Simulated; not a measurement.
# Hf (P6/mmm): from the listed cell to zero pressure

Where does the pressure of Hf (P6/mmm) vanish?

Computed with an electronic-structure code (DFT r²SCAN, scalar-relativistic, plane waves, PAW, unless a step's input says otherwise).

## 1. Starting point

It takes space group P6/mmm (No. 191, hexagonal). Conventional cell: a = 4.962 Å, b = 4.962 Å, c = 3.086 Å, α = 90.00°, β = 90.00°, γ = 120.00°. Hf (site symmetry -6m2) is surrounded by 11 Hf at 2.87 to 3.25 Å. Hf (site symmetry 6/mmm) is surrounded by 14 Hf at 3.09 to 3.25 Å.

Structure file:

```cif
data_structure
_symmetry_space_group_name_H-M 'P6/mmm'
_symmetry_Int_Tables_number 191
_cell_length_a 4.9623
_cell_length_b 4.9623
_cell_length_c 3.0862
_cell_angle_alpha 90.000
_cell_angle_beta 90.000
_cell_angle_gamma 120.000
_cell_volume 65.82
loop_
_atom_site_label
_atom_site_type_symbol
_atom_site_symmetry_multiplicity
_atom_site_Wyckoff_symbol
_atom_site_fract_x
_atom_site_fract_y
_atom_site_fract_z
_atom_site_occupancy
Hf1 Hf 2 d 0.66667 0.33333 0.50000 1
Hf2 Hf 1 a 0.00000 0.00000 0.00000 1
```

## 2. First run, at the start cell

Input file input.yaml:

```yaml
crystal:
  lattice:
    - [4.962329544, 0.0, 0.0]
    - [-2.481164772, 4.297503447, 0.0]
    - [0.0, 0.0, 3.08623225]
  atoms:
    - { symbol: Hf, position: [0.66666667, 0.33333333, 0.5] }
    - { symbol: Hf, position: [0.33333333, 0.66666667, 0.5] }
    - { symbol: Hf, position: [0.0, 0.0, 0.0] }
basis:
  ecutwfc: 420
  ecutrho_ratio: 4
kpoints:
  mp_grid: { grid: [6, 6, 6] }
hamiltonian:
  xc: pbe
scf:
  occupations: { method: gaussian, width: 0.05 }
output:
  forces: true
  stress: true
  eigenvalues: true
relax:
  f_tol: 0.03
  max_steps: 60
  cell: { stress_tol: 0.3 }
```

The run is started by

```sh
$ dft run input.yaml --threads 2 --pin off --max-ram 5120MiB --backend cpu --events-out ev --progress --plain --runs-dir out
```

Standard output:

```text
Warning: RAYON_NUM_THREADS=2 ignored (pool sized by the plan → 2); use --threads N
Engine: dft, x86_64-unknown-linux-gnu
Pseudopotentials: kind: paw
Pseudopotential: Hf, paw, valence charge 26, recommended cutoff 420 eV (normal), Hf.paw
Functional definition: PBE
  parameter kappa = 0.804
  parameter beta = 0.06672455060314922
  exchange = pbe_x(kappa = kappa, mu = beta*pi^2/3)
  correlation = pbe_c(beta = beta)
Crystal: 3 atoms, lattice volume = 65.816 Å³
Basis set: ecut = 420 eV, 1301 PW (Γ), exchange–correlation on 72×72×48 points (8 copies of the dense FFT grid, shifted against one another)
Bands: 47, of which v1, the nominal top of the filled ones, is band 39 counted from 1 (38 counted from 0)
Symmetry: 24 space group operations
Space group: P6/mmm (ITA 191), of the structure as read, at distance tolerance 4.0e-5 Å
k-points: 28 of 216
Non-local potential: Hf, projectors of the file, l = 0: 3, l = 1: 2, l = 2: 2, l = 3: 3
PAW form: soft (Blöchl's): semilocal exchange-correlation on the pseudo side does not see the compensation charge
PAW one-centre angular grid: Hf, 590 points (default); XC on 64 Gauss nodes
Initial density: superposition of atomic densities (neutral atoms: chi_scale 0, normalization atom), corrected by the library's trained network
Initial wavefunctions: pseudopotential atomic-orbital guess
Functional: x = pbe(κ = 0.804, μ = 0.2195149727645171), c = pbe(β = 0.06672455060314922)
SCF iter   1: F=—  HF=-47163.989726 eV  |F-HF|=—  |Δ(HF+E_count)|=         —  Δρ=1.02e-2  dr2=2.08e-1  ethr=1.77e-3  ⟨swp⟩=4.9  Hψ=3927  notcnv=0  defer=2
preconditioner: auto → Resta (q_TF=auto, 2.807 Å⁻¹)  ε∞=6.1  [insulator: Δε(μ)=0.080 eV  Ē_g=17.246 eV  σ=0.050 eV  W_gap=0.64  n_scr=26 (ndim 8)  ℏωp=38.8 eV  f_vac=0.000  D(μ)=3.01/eV (n_scr^D=26)  ε∞_Penn≈6.1]
SCF iter   2: F=—  HF=-47163.963558 eV  |F-HF|=—  |Δ(HF+E_count)|=   2.62e-2  Δρ=5.29e-3  dr2=4.86e-2  ethr=2.67e-4  ⟨swp⟩=2.0  Hψ=1634  notcnv=0  defer=60
preconditioner: auto → Kerker (q_TF=auto, 2.807 Å⁻¹)  [metal: Δε(μ)=0.022 eV  Ē_g=17.254 eV  σ=0.050 eV  W_gap=0.24  n_scr=26 (ndim 8)  ℏωp=38.8 eV  f_vac=0.000  D(μ)=2.61/eV (n_scr^D=26)]
SCF iter   3: F=—  HF=-47163.955654 eV  |F-HF|=—  |Δ(HF+E_count)|=   7.90e-3  Δρ=1.26e-3  dr2=1.61e-3  ethr=6.23e-5  ⟨swp⟩=2.0  Hψ=2122  notcnv=0  defer=63
SCF iter   4: F=—  HF=-47163.954706 eV  |F-HF|=—  |Δ(HF+E_count)|=   9.48e-4  Δρ=9.34e-4  dr2=6.54e-4  ethr=2.07e-6  ⟨swp⟩=2.0  Hψ=2327  notcnv=0  defer=63
SCF iter   5: F=—  HF=-47163.954616 eV  |F-HF|=—  |Δ(HF+E_count)|=   9.03e-5  Δρ=2.05e-4  dr2=3.47e-5  ethr=8.39e-7  ⟨swp⟩=2.0  Hψ=2085  notcnv=0  defer=63
SCF iter   6: F=—  HF=-47163.954597 eV  |F-HF|=—  |Δ(HF+E_count)|=   1.88e-5  Δρ=7.08e-5  dr2=3.26e-6  ethr=4.45e-8  ⟨swp⟩=2.0  Hψ=2339  notcnv=0  defer=66
SCF iter   7: F=—  HF=-47163.954593 eV  |F-HF|=—  |Δ(HF+E_count)|=   3.52e-6  Δρ=3.44e-5  dr2=8.98e-7  ethr=4.18e-9  ⟨swp⟩=2.9  Hψ=2446  notcnv=0  defer=66
SCF iter   8: F=—  HF=-47163.954592 eV  |F-HF|=—  |Δ(HF+E_count)|=   9.25e-7  Δρ=1.08e-5  dr2=1.06e-7  ethr=1.15e-9  ⟨swp⟩=2.0  Hψ=2208  notcnv=0  defer=66
SCF iter   9: F=-47163.954592 eV  HF=-47163.954592 eV  |F-HF|=6.58e-9  |Δ(HF+E_count)|=   1.55e-8  Δρ=3.42e-6  dr2=9.04e-9  ethr=1.28e-10  ⟨swp⟩=9.9  Hψ=6223  notcnv=0
SCF 1 converged in 9 iterations: F = -47163.954592 eV  dr2 = 9.04e-9
relax step   1: F+E_penalty+E_count = -47163.95459239 eV  Δ(F+E_penalty+E_count) = +0.000e0 eV  max|allowed force component| = 1.110e-16 eV/Å  Δτ_max = 0.0000 Å  P = +1.994 GPa  Ω = 65.816 Å³  (9 SCF iters, dr2 threshold 1.00e-7 eV, accepted)
Crystal: 3 atoms, lattice volume = 68.897 Å³
Basis set: ecut = 420 eV, 1349 PW (Γ), exchange–correlation on 72×72×48 points (8 copies of the dense FFT grid, shifted against one another)
Initial density: handed on by an earlier stage of this run
Initial wavefunctions: those handed on with the density
iter 1 solved again at ethr=1.07e-6 eV; its pass at ethr=3.10e-3 eV (dr2=8.31e-4 eV) is discarded
SCF iter   1: F=—  HF=-47163.941796 eV  |F-HF|=—  |Δ(HF+E_count)|=         —  Δρ=1.51e-3  dr2=1.00e-3  ethr=1.07e-6  ⟨swp⟩=2.1  Hψ=7086  notcnv=0
preconditioner: auto → Kerker (q_TF=auto, 2.785 Å⁻¹)  [metal: Δε(μ)=0.044 eV  Ē_g=17.267 eV  σ=0.050 eV  W_gap=0.45  n_scr=26 (ndim 8)  ℏωp=38.0 eV  f_vac=0.000  D(μ)=1.62/eV (n_scr^D=8)]
SCF iter   2: F=—  HF=-47163.941508 eV  |F-HF|=—  |Δ(HF+E_count)|=   2.88e-4  Δρ=7.72e-4  dr2=3.37e-4  ethr=1.07e-6  ⟨swp⟩=2.0  Hψ=2380  notcnv=0
SCF iter   3: F=—  HF=-47163.941468 eV  |F-HF|=—  |Δ(HF+E_count)|=   3.98e-5  Δρ=3.54e-4  dr2=8.07e-5  ethr=4.31e-7  ⟨swp⟩=2.0  Hψ=2120  notcnv=0
SCF iter   4: F=—  HF=-47163.941448 eV  |F-HF|=—  |Δ(HF+E_count)|=   2.06e-5  Δρ=1.61e-4  dr2=1.33e-5  ethr=1.03e-7  ⟨swp⟩=2.0  Hψ=2407  notcnv=0
SCF iter   5: F=—  HF=-47163.941442 eV  |F-HF|=—  |Δ(HF+E_count)|=   6.05e-6  Δρ=2.95e-5  dr2=7.92e-7  ethr=1.71e-8  ⟨swp⟩=2.0  Hψ=2404  notcnv=0
SCF iter   6: F=—  HF=-47163.941442 eV  |F-HF|=—  |Δ(HF+E_count)|=   1.42e-7  Δρ=1.98e-5  dr2=2.44e-7  ethr=3.85e-10  ⟨swp⟩=6.3  Hψ=5687  notcnv=0
SCF iter   7: F=-47163.941442 eV  HF=-47163.941442 eV  |F-HF|=6.12e-8  |Δ(HF+E_count)|=   2.39e-8  Δρ=7.37e-6  dr2=3.34e-8  ethr=3.13e-10  ⟨swp⟩=4.4  Hψ=4698  notcnv=0
SCF 2 converged in 7 iterations: F = -47163.941442 eV  dr2 = 3.34e-8
relax step   2: F+E_penalty+E_count = -47163.94144154 eV  Δ(F+E_penalty+E_count) = +1.315e-2 eV  max|allowed force component| = 1.480e-16 eV/Å  Δτ_max = 0.0000 Å  P = -2.854 GPa  Ω = 68.897 Å³  energy of the carried Pulay correction = -8.035e-4 eV  (7 SCF iters, dr2 threshold 3.00e-7 eV, rejected (line search))
Crystal: 3 atoms, lattice volume = 67.054 Å³
Basis set: ecut = 420 eV, 1337 PW (Γ), exchange–correlation on 72×72×48 points (8 copies of the dense FFT grid, shifted against one another)
iter 1 solved again at ethr=4.64e-7 eV; its pass at ethr=3.10e-3 eV (dr2=3.62e-4 eV) is discarded
SCF iter   1: F=—  HF=-47163.962099 eV  |F-HF|=—  |Δ(HF+E_count)|=         —  Δρ=9.25e-4  dr2=3.97e-4  ethr=4.64e-7  ⟨swp⟩=2.1  Hψ=6885  notcnv=0
preconditioner: auto → Kerker (q_TF=auto, 2.798 Å⁻¹)  [metal: Δε(μ)=0.056 eV  Ē_g=17.235 eV  σ=0.050 eV  W_gap=0.50  n_scr=26 (ndim 8)  ℏωp=38.5 eV  f_vac=0.000  D(μ)=2.23/eV (n_scr^D=8)]
SCF iter   2: F=—  HF=-47163.961987 eV  |F-HF|=—  |Δ(HF+E_count)|=   1.12e-4  Δρ=4.69e-4  dr2=1.18e-4  ethr=4.64e-7  ⟨swp⟩=2.0  Hψ=2378  notcnv=0
preconditioner: auto → Resta (q_TF=auto, 2.798 Å⁻¹)  ε∞=6.0  [insulator: Δε(μ)=0.056 eV  Ē_g=17.248 eV  σ=0.050 eV  W_gap=0.50  n_scr=26 (ndim 8)  ℏωp=38.5 eV  f_vac=0.000  D(μ)=2.23/eV (n_scr^D=8)  ε∞_Penn≈6.0]
SCF iter   3: F=—  HF=-47163.961972 eV  |F-HF|=—  |Δ(HF+E_count)|=   1.46e-5  Δρ=1.88e-4  dr2=1.94e-5  ethr=1.52e-7  ⟨swp⟩=2.0  Hψ=2174  notcnv=0
SCF iter   4: F=—  HF=-47163.961947 eV  |F-HF|=—  |Δ(HF+E_count)|=   2.48e-5  Δρ=7.78e-5  dr2=3.31e-6  ethr=2.49e-8  ⟨swp⟩=2.0  Hψ=2407  notcnv=0
SCF iter   5: F=—  HF=-47163.961956 eV  |F-HF|=—  |Δ(HF+E_count)|=   8.64e-6  Δρ=1.58e-5  dr2=1.34e-7  ethr=4.24e-9  ⟨swp⟩=2.0  Hψ=2377  notcnv=0
SCF iter   6: F=—  HF=-47163.961956 eV  |F-HF|=—  |Δ(HF+E_count)|=   2.89e-7  Δρ=8.26e-6  dr2=3.62e-8  ethr=1.72e-10  ⟨swp⟩=3.0  Hψ=2566  notcnv=0
SCF iter   7: F=—  HF=-47163.961956 eV  |F-HF|=—  |Δ(HF+E_count)|=   2.90e-8  Δρ=2.61e-6  dr2=2.84e-9  ethr=4.64e-11  ⟨swp⟩=2.0  Hψ=2377  notcnv=0
SCF iter   8: F=-47163.961956 eV  HF=-47163.961956 eV  |F-HF|=1.24e-10  |Δ(HF+E_count)|=  9.39e-10  Δρ=4.73e-7  dr2=1.28e-10  ethr=1.38e-12  ⟨swp⟩=5.4  Hψ=5452  notcnv=0
SCF 3 converged in 8 iterations: F = -47163.961956 eV  dr2 = 1.28e-10
relax step   3: F+E_penalty+E_count = -47163.96195577 eV  Δ(F+E_penalty+E_count) = -7.363e-3 eV  max|allowed force component| = 1.604e-16 eV/Å  Δτ_max = 0.0000 Å  P = -0.062 GPa  Ω = 67.054 Å³  energy of the carried Pulay correction = -3.274e-4 eV  (8 SCF iters, accepted)
Initial wavefunctions: pseudopotential atomic-orbital guess (no wavefunctions were taken with the density)
iter 1 solved again at ethr=4.57e-9 eV; its pass at ethr=3.10e-3 eV (dr2=3.57e-6 eV) is discarded
SCF iter   1: F=—  HF=-47163.962275 eV  |F-HF|=—  |Δ(HF+E_count)|=         —  Δρ=2.42e-5  dr2=5.51e-8  ethr=4.57e-9  ⟨swp⟩=4.5  Hψ=9001  notcnv=0
preconditioner: auto → Resta (q_TF=auto, 2.798 Å⁻¹)  ε∞=6.0  [insulator: Δε(μ)=0.057 eV  Ē_g=17.249 eV  σ=0.050 eV  W_gap=0.52  n_scr=26 (ndim 8)  ℏωp=38.5 eV  f_vac=0.000  D(μ)=2.23/eV (n_scr^D=8)  ε∞_Penn≈6.0]
SCF iter   2: F=—  HF=-47163.962267 eV  |F-HF|=—  |Δ(HF+E_count)|=   8.56e-6  Δρ=1.60e-5  dr2=7.05e-8  ethr=7.06e-11  ⟨swp⟩=3.2  Hψ=3083  notcnv=0
SCF iter   3: F=—  HF=-47163.962267 eV  |F-HF|=—  |Δ(HF+E_count)|=   1.29e-8  Δρ=9.08e-6  dr2=1.58e-8  ethr=7.06e-11  ⟨swp⟩=2.0  Hψ=2322  notcnv=0
iter 4 did not close the SCF: its close was put off for the readings that it lacked (scf_convergence_deferred on its scf_iter line)
SCF iter   4: F=-47163.962267 eV  HF=-47163.962267 eV  |F-HF|=8.73e-11  |Δ(HF+E_count)|=   8.27e-9  Δρ=9.39e-7  dr2=1.60e-10  ethr=2.02e-11  ⟨swp⟩=2.6  Hψ=2369  notcnv=0
iter 5 did not close the SCF: its close was put off for the readings that it lacked (scf_convergence_deferred on its scf_iter line)
SCF iter   5: F=-47163.962267 eV  HF=-47163.962267 eV  |F-HF|=8.73e-11  |Δ(HF+E_count)|=  2.26e-10  Δρ=2.74e-7  dr2=2.33e-11  ethr=1.00e-12  ⟨swp⟩=2.1  Hψ=2061  notcnv=0
SCF iter   6: F=-47163.962267 eV  HF=-47163.962267 eV  |F-HF|=3.64e-11  |Δ(HF+E_count)|=  7.28e-12  Δρ=1.50e-7  dr2=7.02e-12  ethr=1.00e-12  ⟨swp⟩=4.1  Hψ=5353  notcnv=0
SCF 4 converged in 6 iterations: F = -47163.962267 eV  dr2 = 7.02e-12
relax step   4: F+E_penalty+E_count = -47163.96226655 eV  Δ(F+E_penalty+E_count) = -3.108e-4 eV  max|allowed force component| = 1.480e-16 eV/Å  Δτ_max = 0.0000 Å  P = -0.063 GPa  Ω = 67.054 Å³  stress off target by 1.42e-1 GPa  SCF on the basis re-selected at this cell (its energy is not comparable with the rows above)  (6 SCF iters)
basis re-selected at this cell: Δ(F+E_penalty+E_count) = -3.108e-4 eV, ΔP = -0.000 GPa vs the last step (what re-selecting the basis moved, of the pressure what is left beyond the Pulay correction that the steps carried, after the strain that the cell walked since its last selection, with what the two solves' SCF thresholds leave and, on support functions, any second-order correction that the steps lacked; it is no measure of the basis error at this ecutwfc). This SCF's stress stands 1.42e-1 GPa from its target on what of the cell is left free (relax.cell.stress_tol is 3.00e-1 GPa) and its largest allowed force component is 1.48e-16 eV/Å (relax.f_tol is 3.00e-2 eV/Å): within both
SCF converged after 6 iterations
Free energy (F): -47163.962267 eV
Harris-Foulkes:  -47163.962267 eV  (|F-HF|=3.64e-11)
Internal energy: -47163.959480 eV  (E = F + TS)
E sigma→0 (E₀):  -47163.960873 eV
Entropy (-TS):   -0.002787 eV (-0.929 meV/atom)
Fermi energy:    19.687872 eV
--- Per-component energies (eV) ---
  E_band       = 105.209856
  E_kinetic    = 1272.544472
  E_local      = -15252.895525  (includes V_loc(G=0)·N_el)
  E_nonlocal   = -3733.176589
  E_hartree    = 7175.586291
  E_xc         = -900.358504
  E_vxc        = -798.664823  (∫ρ·V_xc dr)
  E_paw        = -20783.244636  (= ΣΔE_a)
  E_vpaw       = 4266.229620  (= ΣTr[D̂ρ^β])
  E_aug_tail   = -0.000004  (compensation charges beyond the density's cutoff)
  E_ewald      = -14942.414984
  E_smearing   = -0.002787  (= −TS)
  E_closure    = 0.000000  (closes the sum)
  Σ components = -47163.962267   (vs F -47163.962267, Δ=0.00e0)
--- Forces (eV/Å), atoms counted from 1 ---
  atom   1  Hf     0.00000000    -0.00000000     0.00000000
  atom   2  Hf     0.00000000     0.00000000     0.00000000
  atom   3  Hf     0.00000000     0.00000000     0.00000000
  max |Σ_I F_I| component: 7.40e-17 eV/Å
--- Stress (GPa, compression-positive) ---
       -0.022954      -0.000000       0.000000
       -0.000000      -0.022954       0.000000
        0.000000       0.000000      -0.141660
  P = ⅓ Tr σ = -0.0625 GPa (-0.625 kbar)
--- Band table (eV; the first three rows and the last of 28) ---
  k-point 0: bands = ["-42.2197", "-41.9471", "-41.8481", "-10.9682", "-10.9682", "-10.9474", "-10.9474", "-10.5906", "-10.3675", "-10.2742", "-10.2133", "-10.2133", "7.7899", "7.7931", "7.8345", "7.8345", "7.8411", "7.8411", "7.8768", "8.0768", "8.0899", "8.0899", "8.0903", "8.1248", "8.1248", "8.1261", "8.1261", "8.1299", "8.1386", "8.1386", "8.1681", "8.1814", "8.1818", "12.5608", "17.2760", "19.0980", "19.0980", "19.1206", "19.1206", "19.1409", "20.8653", "21.8567", "21.8567", "22.5520", "22.5520", "22.5890", "22.5890"]
  k-point 1: bands = ["-42.2128", "-41.9413", "-41.8419", "-10.9399", "-10.9399", "-10.9315", "-10.9315", "-10.7060", "-10.5122", "-10.3946", "-10.2178", "-10.2178", "7.7910", "7.7940", "7.8388", "7.8388", "7.8430", "7.8430", "7.8630", "8.0778", "8.0903", "8.0985", "8.0985", "8.1157", "8.1221", "8.1221", "8.1322", "8.1322", "8.1374", "8.1374", "8.1538", "8.1815", "8.1818", "13.1987", "17.9305", "18.5762", "18.5762", "18.7943", "18.7943", "20.2228", "21.5783", "21.6134", "21.6134", "22.1827", "22.1827", "23.2788", "23.2788"]
  k-point 2: bands = ["-42.1989", "-41.9296", "-41.8295", "-10.9245", "-10.8994", "-10.8994", "-10.8805", "-10.8805", "-10.7978", "-10.6286", "-10.2297", "-10.2297", "7.7929", "7.7956", "7.8341", "7.8341", "7.8386", "7.8607", "7.8607", "8.0796", "8.0900", "8.0905", "8.1139", "8.1139", "8.1191", "8.1191", "8.1289", "8.1309", "8.1309", "8.1486", "8.1486", "8.1817", "8.1817", "14.8321", "17.6710", "17.6710", "18.1714", "18.1714", "18.5155", "21.4696", "21.4696", "21.6282", "21.6282", "23.2083", "23.7218", "24.2954", "24.2954"]
  k-point 27: bands = ["-42.1919", "-41.8737", "-41.8737", "-11.2020", "-10.9945", "-10.9945", "-10.7823", "-10.6967", "-10.6967", "-10.5662", "-10.5662", "-10.1459", "7.7917", "7.7935", "7.8284", "7.8284", "7.8291", "7.8696", "7.8696", "8.0892", "8.0892", "8.0958", "8.1160", "8.1160", "8.1226", "8.1297", "8.1297", "8.1321", "8.1321", "8.1483", "8.1595", "8.1595", "8.1615", "16.3952", "17.7317", "17.7317", "18.5366", "18.5366", "18.6431", "20.4713", "20.4713", "20.9028", "20.9028", "22.5975", "23.0009", "24.3980", "26.3641"]
--- Relaxed structure (3 steps of the walk, 2 accepted, 1 SCFs on fresh bases) ---
  F+E_penalty+E_count = -47163.96226655 eV   max|allowed force component| = 1.480e-16 eV/Å   (the final SCF, on the basis selected at the relaxed cell)
  cell:  # Å, volume = 67.0536 Å³
    - [4.987455018869218, 0.0, 0.0]
    - [-2.493727509434609, 4.31926274657294, 0.0]
    - [0.0, 0.0, 3.112672002730042]
  atoms:
    - { symbol: Hf, position: [0.6666666666666666, 0.3333333333333333, 0.5] }
    - { symbol: Hf, position: [0.3333333333333333, 0.6666666666666666, 0.5] }
    - { symbol: Hf, position: [-3.787157026766132e-36, 1.0503536210727777e-36, 0.0] }
```

Run time: 25 s. Hardware: 2 threads of AMD EPYC (Zen 3), shared host; peak memory 0.43 GiB.

Relaxation path:

| step | energy from step 1 (meV/atom) | largest force component (eV/Å) | pressure (GPa) | volume (Å³/atom) |
| --- | --- | --- | --- | --- |
| 1 | 0.0 | 0.000 | 1.99 | 21.939 |
| 2 | 4.4 | 0.000 | -2.85 | 22.966 |
| 3 | -2.5 | 0.000 | -0.06 | 22.351 |
| 4 | -2.6 | 0.000 | -0.06 | 22.351 |

Step 1 is the start. Step 2 was tried and not accepted. Step 4 repeats the geometry before it on a plane-wave basis chosen anew for the final cell, which shifts the energy by -0.1 meV/atom. The run keeps the 24 symmetry operations that it found, so it can't reach a distortion that breaks them.

This gives: volume 22.351 Å³/atom, pressure -0.06 GPa, metallic.

[end of part 1 of 2]
